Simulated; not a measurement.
# H8InNO2Si2: a spread of methods and bases

How do the results and run time of H8InNO2Si2 respond when the settings are drawn wide?

Program: an electronic-structure code, Gaussian basis. Level of theory: the settings change from run to run. These are calculated values, not measurements.

### Step 1. The molecule

The geometry comes from an earlier relaxation with PBE0-D4 in a triple-zeta def2 set; it is a stationary point, not always the lowest conformer. In takes a core potential in def2 sets; no spin-orbit term is included.

SMILES `[NH2][In]([O][SiH3])[O][SiH3]`, 14 atoms, charge 0, spin multiplicity 1.

Atoms are counted from 1 here; the program's logs count them from 0.

Bond lengths: N1–In2 1.996 Å, N1–H7 1.010 Å, N1–H8 1.011 Å, In2–O3 1.969 Å, In2–O5 1.969 Å, O3–Si4 1.630 Å, Si4–H9 1.492 Å, Si4–H10 1.490 Å, Si4–H11 1.488 Å, O5–Si6 1.630 Å, Si6–H12 1.490 Å, Si6–H13 1.488 Å, Si6–H14 1.493 Å. Angles: In2–N1–H7 115.0°, In2–N1–H8 115.0°, H7–N1–H8 109.3°, N1–In2–O3 122.3°, N1–In2–O5 122.4°, O3–In2–O5 115.0°, In2–O3–Si4 137.5°, O3–Si4–H9 111.6°, O3–Si4–H10 111.2°, O3–Si4–H11 109.0°, H9–Si4–H10 107.9°, H9–Si4–H11 108.5°, H10–Si4–H11 108.6°, In2–O5–Si6 137.2°, O5–Si6–H12 111.3°, O5–Si6–H13 109.1°, O5–Si6–H14 111.5°, H12–Si6–H13 108.6° and more.

### Step 2. LC-wPBE/def2-mTZVP

Options: coordinates scaled by 0.92, relativity set to none, high accuracy.

File in.yaml:

```yaml
crystal:
  periodic: [false, false, false]
  atoms:
    - {symbol: N, position_ang: [-3.002018, 0.486496, 0.609427]}
    - {symbol: In, position_ang: [-1.228335, 0.234060, 0.204834]}
    - {symbol: O, position_ang: [-0.655806, -1.148187, -0.816716]}
    - {symbol: Si, position_ang: [0.652502, -1.776254, -1.193646]}
    - {symbol: O, position_ang: [0.088225, 1.229390, 0.952191]}
    - {symbol: Si, position_ang: [1.582181, 1.321897, 0.864949]}
    - {symbol: H, position_ang: [-3.599405, 0.172483, -0.029836]}
    - {symbol: H, position_ang: [-3.232147, 1.356070, 0.844329]}
    - {symbol: H, position_ang: [1.551045, -1.731041, -0.156584]}
    - {symbol: H, position_ang: [1.217423, -1.139856, -2.268325]}
    - {symbol: H, position_ang: [0.439003, -3.086959, -1.525265]}
    - {symbol: H, position_ang: [2.185428, 0.468005, 1.750883]}
    - {symbol: H, position_ang: [1.968937, 2.601859, 1.158450]}
    - {symbol: H, position_ang: [2.032968, 1.012036, -0.394690]}
basis:
  gaussian: {orbitals: def2-mTZVP}
hamiltonian: {xc: {name: LC-wPBE}, pseudopotentials: {relativity: none}}
accuracy: high
```

On the command line:

```
$ dft run in.yaml --threads 4 --pin off --events-out ev --progress --plain --max-ram 11315MiB
```

Log:

```text
Functional definition: LC-wPBE
  name "LC-wPBE"
  cite "Vydrov & Scuseria, J. Chem. Phys. 125, 234109 (2006) doi:10.1063/1.2409292"
  cite "Heyd & Scuseria, J. Chem. Phys. 120, 7274 (2004) doi:10.1063/1.1668634"
  cite "Ernzerhof & Perdew, J. Chem. Phys. 109, 3313 (1998) doi:10.1063/1.476928"
  cite "Perdew, Burke & Ernzerhof, Phys. Rev. Lett. 77, 3865 (1996) doi:10.1103/PhysRevLett.77.3865"
  parent pbe
  parameter omega = 0.4/bohr
  exchange = pbe_x_sr(omega) + exact_x_lr(omega)
  correlation = pbe_c
3499 factors; integrals over basis functions are off by at most 1.6e-8 eV
960 factors; integrals over basis functions are off by at most 9.0e-9 eV
mean field evaluation 1: about -26624.0140 eV, gradient 9.3e1 eV
mean field evaluation 2: about -26621.7666 eV, gradient 1.0e2 eV
mean field evaluation 4: about -26637.7082 eV, gradient 4.2e0 eV
mean field evaluation 8: about -26637.7351 eV, gradient 1.2e-1 eV
mean field evaluation 16: about -26637.7351 eV, gradient 7.1e-5 eV
mean field -26637.73514640 eV, -978.9187109247 hartree, gradient 3.9e-8 eV, S^2 0.000000; 0 other end points of the search recorded, 0 dependent functions left out
reference -26637.73514640 eV, -978.9187109247 hartree; 40, 40 occupied and 131, 131 virtual orbitals, 3499 factors
Total energy: -26637.73514640 eV, -978.9187109247 hartree
```

Run time: 11 s. Hardware: 4 threads of Arm Neoverse V2, shared host; peak memory 1.1 GiB.

### Step 3. BLYP/def2-SVP

Set apart from the defaults: unrestricted orbitals.

File in.yaml:

```yaml
crystal:
  periodic: [false, false, false]
  atoms:
    - {symbol: N, position_ang: [-3.263063, 0.528801, 0.662421]}
    - {symbol: In, position_ang: [-1.335147, 0.254413, 0.222646]}
    - {symbol: O, position_ang: [-0.712833, -1.248029, -0.887735]}
    - {symbol: Si, position_ang: [0.709241, -1.930711, -1.297441]}
    - {symbol: O, position_ang: [0.095897, 1.336293, 1.034990]}
    - {symbol: Si, position_ang: [1.719762, 1.436844, 0.940162]}
    - {symbol: H, position_ang: [-3.912397, 0.187482, -0.032430]}
    - {symbol: H, position_ang: [-3.513203, 1.473989, 0.917749]}
    - {symbol: H, position_ang: [1.685918, -1.881566, -0.170200]}
    - {symbol: H, position_ang: [1.323286, -1.238974, -2.465571]}
    - {symbol: H, position_ang: [0.477177, -3.355390, -1.657897]}
    - {symbol: H, position_ang: [2.375465, 0.508701, 1.903134]}
    - {symbol: H, position_ang: [2.140149, 2.828107, 1.259185]}
    - {symbol: H, position_ang: [2.209748, 1.100040, -0.429011]}
basis:
  gaussian: {orbitals: def2-SVP}
magnetization: {spin_polarized: true, initial_magnetization: 0}
hamiltonian: {xc: {name: BLYP}}
```

Launched as before.

Log:

```text
Functional definition: BLYP
  name "BLYP"
  cite "Becke, Phys. Rev. A 38, 3098 (1988) doi:10.1103/PhysRevA.38.3098"
  cite "Lee, Yang & Parr, Phys. Rev. B 37, 785 (1988) doi:10.1103/PhysRevB.37.785"
  parameter beta = 0.0042
  parameter a = 0.04918
  parameter b = 0.132
  parameter c = 0.2533
  parameter d = 0.349
  exchange = b88_x(beta = beta)
  correlation = lyp_c(a = a, b = b, c = c, d = d)
1630 factors; their error is unknown
mean field evaluation 1: about -26609.1757 eV, gradient 7.8e1 eV
mean field evaluation 2: about -26470.0776 eV, gradient 1.8e2 eV
mean field evaluation 4: about -26632.2068 eV, gradient 1.6e1 eV
mean field evaluation 8: about -26633.3585 eV, gradient 1.9e-1 eV
mean field evaluation 16: about -26633.2691 eV, gradient 1.9e-4 eV
mean field -26633.26911932 eV, -978.7545874567 hartree, gradient 1.2e-5 eV, S^2 0.000000; 0 other end points of the search recorded, 0 dependent functions left out
reference -26633.26959161 eV, -978.7546048133 hartree; 40, 40 occupied and 104, 104 virtual orbitals, 1630 factors
Total energy: -26633.26959161 eV, -978.7546048133 hartree
```

Wall time 3.4 s (4 threads of Arm Neoverse V2, shared host); peak memory 0.25 GiB.

⟨S²⟩ 0.000.

### Step 4. wB97M-V/def2-TZVPD

This run has atoms shaken by 0.03 Å.

File in.yaml:

```yaml
crystal:
  periodic: [false, false, false]
  atoms:
    - {symbol: N, position_ang: [-3.287161, 0.523273, 0.656368]}
    - {symbol: In, position_ang: [-1.327456, 0.224572, 0.244996]}
    - {symbol: O, position_ang: [-0.720319, -1.242213, -0.876228]}
    - {symbol: Si, position_ang: [0.729971, -1.955952, -1.294507]}
    - {symbol: O, position_ang: [0.047324, 1.365943, 1.035352]}
    - {symbol: Si, position_ang: [1.761502, 1.440462, 0.919369]}
    - {symbol: H, position_ang: [-3.948285, 0.166271, -0.028141]}
    - {symbol: H, position_ang: [-3.546681, 1.485549, 0.980924]}
    - {symbol: H, position_ang: [1.700432, -1.875690, -0.176115]}
    - {symbol: H, position_ang: [1.336862, -1.226902, -2.514421]}
    - {symbol: H, position_ang: [0.478577, -3.399911, -1.666702]}
    - {symbol: H, position_ang: [2.388432, 0.513001, 1.891133]}
    - {symbol: H, position_ang: [2.117442, 2.794881, 1.267786]}
    - {symbol: H, position_ang: [2.241380, 1.122995, -0.364741]}
basis:
  gaussian: {orbitals: def2-TZVPD}
hamiltonian: {xc: {name: wB97M-V}}
output: {forces: true}
```

The command is unchanged.

Log, cut to the lines that bear on the results:

```text
Functional definition: wB97M-V
  name "wB97M-V"
  cite "Mardirossian & Head-Gordon, J. Chem. Phys. 144, 214110 (2016) doi:10.1063/1.4952647"
  cite "Becke, J. Chem. Phys. 107, 8554 (1997) doi:10.1063/1.475007"
  cite "Vydrov & Van Voorhis, J. Chem. Phys. 133, 244103 (2010) doi:10.1063/1.3521275"
  # Of w^i u^j: cxij and so on, Table III.
[...]
  gx(w, u) = 1 - cx + cx01*u + cx10*w
  gss(w, u) = css00 + css04*u^4 + css10*w + css20*w^2 + css43*w^4*u^3
  gos(w, u) = cos00 + cos10*w + (cos20 + cos21*u)*w^2 + (cos60 + cos61*u)*w^6
[...]
      + integral(e_c_pw_mod_opposite_spin*gos(b97_w_opposite, b97_u_opposite)) + vv10(b, c)
2001 factors; their error is unknown
699 factors; integrals over basis functions are off by at most 1.2e-5 eV
[...]
Atom 4 at     0.047324     1.365943     1.035352 Å, force     2.353429     0.181624    -0.088220 eV/Å
Atom 5 at     1.761502     1.440462     0.919369 Å, force    -2.678638    -0.241610     1.652009 eV/Å
Atom 6 at    -3.948285     0.166271    -0.028141 Å, force     0.132647     0.274990     0.230012 eV/Å
Atom 7 at    -3.546681     1.485549     0.980924 Å, force     0.293340    -1.442556    -0.620532 eV/Å
Atom 8 at     1.700432    -1.875690    -0.176115 Å, force    -0.012248    -0.041111    -0.018510 eV/Å
Atom 9 at     1.336862    -1.226902    -2.514421 Å, force    -0.365122    -0.509065     0.810070 eV/Å
Atom 10 at     0.478577    -3.399911    -1.666702 Å, force     0.131599     0.582184     0.188853 eV/Å
Atom 11 at     2.388432     0.513001     1.891133 Å, force    -0.054589    -0.004139    -0.042407 eV/Å
Atom 12 at     2.117442     2.794881     1.267786 Å, force     0.243249     0.612866     0.104628 eV/Å
Atom 13 at     2.241380     1.122995    -0.364741 Å, force     0.413304    -0.359243    -1.463869 eV/Å
Dipole moment:    -0.291606     0.155892    -0.080426 e Å
```

Run time: 38 s. Hardware: 4 threads of Arm Neoverse V2, shared host; peak memory 2.1 GiB.

Largest force 3.156 eV/Å, dipole 1.63 D.

### Step 5. wB97X/def2-TZVPD

File in.yaml:

```yaml
crystal:
  periodic: [false, false, false]
  atoms:
    - {symbol: N, position_ang: [-3.263063, 0.528801, 0.662421]}
    - {symbol: In, position_ang: [-1.335147, 0.254413, 0.222646]}
    - {symbol: O, position_ang: [-0.712833, -1.248029, -0.887735]}
    - {symbol: Si, position_ang: [0.709241, -1.930711, -1.297441]}
    - {symbol: O, position_ang: [0.095897, 1.336293, 1.034990]}
    - {symbol: Si, position_ang: [1.719762, 1.436844, 0.940162]}
    - {symbol: H, position_ang: [-3.912397, 0.187482, -0.032430]}
    - {symbol: H, position_ang: [-3.513203, 1.473989, 0.917749]}
    - {symbol: H, position_ang: [1.685918, -1.881566, -0.170200]}
    - {symbol: H, position_ang: [1.323286, -1.238974, -2.465571]}
    - {symbol: H, position_ang: [0.477177, -3.355390, -1.657897]}
    - {symbol: H, position_ang: [2.375465, 0.508701, 1.903134]}
    - {symbol: H, position_ang: [2.140149, 2.828107, 1.259185]}
    - {symbol: H, position_ang: [2.209748, 1.100040, -0.429011]}
basis:
  gaussian: {orbitals: def2-TZVPD}
hamiltonian: {xc: {name: wB97X}}
```

Launched as before.

Log, cut to the lines that bear on the results:

```text
Functional definition: wB97X
  name "wB97X"
  cite "Chai & Head-Gordon, J. Chem. Phys. 128, 084106 (2008) doi:10.1063/1.2834918"
  cite "Becke, J. Chem. Phys. 107, 8554 (1997) doi:10.1063/1.475007"
[...]
  # The coefficients of nought are those of the uniform gas.
[...]
      + exact_x_lr(omega)
[...]
      + integral(e_c_pw_opposite_spin*poly(b97_u_opposite, 1, cos1, cos2, cos3, cos4))
2001 factors; their error is unknown
699 factors; integrals over basis functions are off by at most 1.2e-5 eV
[...]
mean field -26649.17980613 eV, -979.3392944122 hartree, gradient 3.8e-5 eV, S^2 0.000000; 0 other end points of the search recorded, 0 dependent functions left out
reference -26649.17974551 eV, -979.3392921848 hartree; 40, 40 occupied and 291, 291 virtual orbitals, 2001 factors
Total energy: -26649.17974551 eV, -979.3392921848 hartree
```

Run time: 21 s. Hardware: 4 threads of Arm Neoverse V2, shared host; peak memory 1.4 GiB.

### Step 6. HF/def2-mTZVPP

Set apart from the defaults: the search for lower states set to full.

in.yaml, as its differences from that of step 5:

```diff
@@ -18,3 +18,5 @@
 basis:
-  gaussian: {orbitals: def2-TZVPD}
-hamiltonian: {xc: {name: wB97X}}
+  gaussian: {orbitals: def2-mTZVPP}
+hamiltonian: {xc: {name: HF}}
+scf: {lower_state_search: full}
+output: {forces: true}
```

The command is unchanged.

Log, cut to the lines that bear on the results:

```text
Functional definition: HF
  name "HF"
  cite "Fock, Z. Phys. 61, 126 (1930) doi:10.1007/BF01340294"
  parent pbe
[...]
1970 factors; integrals over basis functions are off by at most 1.5e-3 eV
[...]
mean field -26561.66948799 eV, -976.1233495376 hartree, gradient 1.5e-5 eV, S^2 0.000000; 0 other end points of the search recorded, 0 dependent functions left out
[...]
reference -26561.66948799 eV, -976.1233495376 hartree; 40, 40 occupied and 162, 162 virtual orbitals, 1970 factors
Total energy: -26561.66948799 eV, -976.1233495376 hartree
Atom 0 at    -3.263063     0.528801     0.662421 Å, force    -0.663078     0.423231    -0.286083 eV/Å
Atom 1 at    -1.335147     0.254413     0.222646 Å, force     0.182309    -0.111514     0.074219 eV/Å
Atom 2 at    -0.712833    -1.248029    -0.887735 Å, force     0.663185    -0.149025    -0.118532 eV/Å
[...]
Atom 4 at     0.095897     1.336293     1.034990 Å, force     0.668870    -0.060013    -0.169424 eV/Å
Atom 5 at     1.719762     1.436844     0.940162 Å, force    -0.280513     0.180589     0.176526 eV/Å
Atom 6 at    -3.912397     0.187482    -0.032430 Å, force     0.256968     0.262895     0.461275 eV/Å
Atom 7 at    -3.513203     1.473989     0.917749 Å, force     0.000030    -0.574206    -0.154526 eV/Å
Atom 8 at     1.685918    -1.881566    -0.170200 Å, force    -0.188861    -0.006990    -0.178117 eV/Å
Atom 9 at     1.323286    -1.238974    -2.465571 Å, force    -0.102059    -0.104927     0.194820 eV/Å
Atom 10 at     0.477177    -3.355390    -1.657897 Å, force     0.078541     0.213458     0.051350 eV/Å
Atom 11 at     2.375465     0.508701     1.903134 Å, force    -0.111645     0.147395    -0.163351 eV/Å
Atom 12 at     2.140149     2.828107     1.259185 Å, force    -0.025150    -0.223714    -0.060048 eV/Å
Atom 13 at     2.209748     1.100040    -0.429011 Å, force    -0.108953     0.065967     0.224459 eV/Å
Dipole moment:    -0.459438     0.234008    -0.120709 e Å
```

It took 4.1 s on 4 threads of Arm Neoverse V2, shared host; peak memory 0.63 GiB.

Largest force 0.837 eV/Å, dipole 2.54 D.

(Part 1 of 2 ends here.)
